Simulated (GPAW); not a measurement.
**MnCo: relaxation of cell and atoms with PBEsol**

MnCo:

```
Co Mn
1.0
     2.85360    0.00000    0.00000
     0.00000    2.85360    0.00000
     0.00000    0.00000    2.85360
Co Mn
1 1
Cartesian
  1.4268 1.4268 1.4268
  0.0000 0.0000 0.0000
```

The cell comes from a database or a generator and needn't be the stable form of this composition.

| Quantity | Value |
| --- | --- |
| Program | GPAW 26.7.0 |
| Task | relaxation of cell and atoms |
| Functional | PBEsol |
| Potentials or basis | PAW data sets generated in the run's folder for this functional |
| Cutoff | 600 eV |
| Basis | pw |
| k mesh | 9 × 9 × 9 |
| Occupations | fermi-dirac, width 0.05 eV |
| Spin | collinear spin, ferromagnetic start |
| Starting moments | [2.0, 4.0] μB |
| Target pressure | 5 GPa |
| Maxiter | 150 |
| Optimizer | BFGS |
| Fmax | 0.02 eV/Å |
| Max steps | 60 |
| Target pressure | 5 GPa |
| Convergence | density=1e-05 forces=0.0001 |

| Item | Value |
| --- | --- |
| Relaxed volume | 10.90 Å³/atom |
| Relaxed cell | a = 2.794 Å, b = 2.794 Å, c = 2.794 Å, α = 90.00°, β = 90.00°, γ = 90.00° |
| Space group after relaxing (to 0.05 Å) | Pm-3m (No. 221) |
| Energy change on relaxing (the enthalpy is what falls) | -6.7 meV/atom |
| Ionic steps | 4 |
| Pressure after relaxing | 4.9 GPa |
| Band gap on the k mesh | none (metal or under the smearing width) |
| Net moment | 3.94 μB per cell |
| Site moments | Co +1.29; Mn +2.60 μB |

The path:
```csv
step,energy change (eV),largest force (eV/Å),pressure (GPa),volume (Å³)
1,0.0000,0.0000,-8.67,23.24
2,-0.0177,0.0000,-4.48,22.75
3,-0.0112,0.0000,5.65,21.75
4,-0.0134,0.0000,4.95,21.81
```

Final structure:
```xyz
2
Lattice="2.7938 0.0000 0.0000 0.0000 2.7938 0.0000 0.0000 0.0000 2.7938" Properties=species:S:1:pos:R:3 pbc="T T T"
Co    1.3969    1.3969    1.3969
Mn    0.0000    0.0000    0.0000
```

Levels at points of the mesh, in eV from the Fermi level:
Spin up:
```csv
k point,band 11,band 12,band 13,band 14,band 15,band 16,band 17,band 18
"(0.00, 0.00, 0.00)",-1.08,-1.08,0.32,0.32,0.32,9.82,9.82,9.82
```
Spin down:
```
           k point  band 6  band 7  band 8  band 9  band 10  band 11  band 12  band 13  band 14  band 15
(0.00, 0.00, 0.00)   -3.65   -3.65   -1.10   -1.10    -1.10     1.36     1.36     2.49     2.49     2.49
```

Wall time 2 min on 1 thread of Arm Neoverse V2 (shared host), peak memory 0.24 GiB.

Caveat: each step starts from the last one's moments, so a moment once lost doesn't come back; the real-space grid changes only in steps as the cell moves.
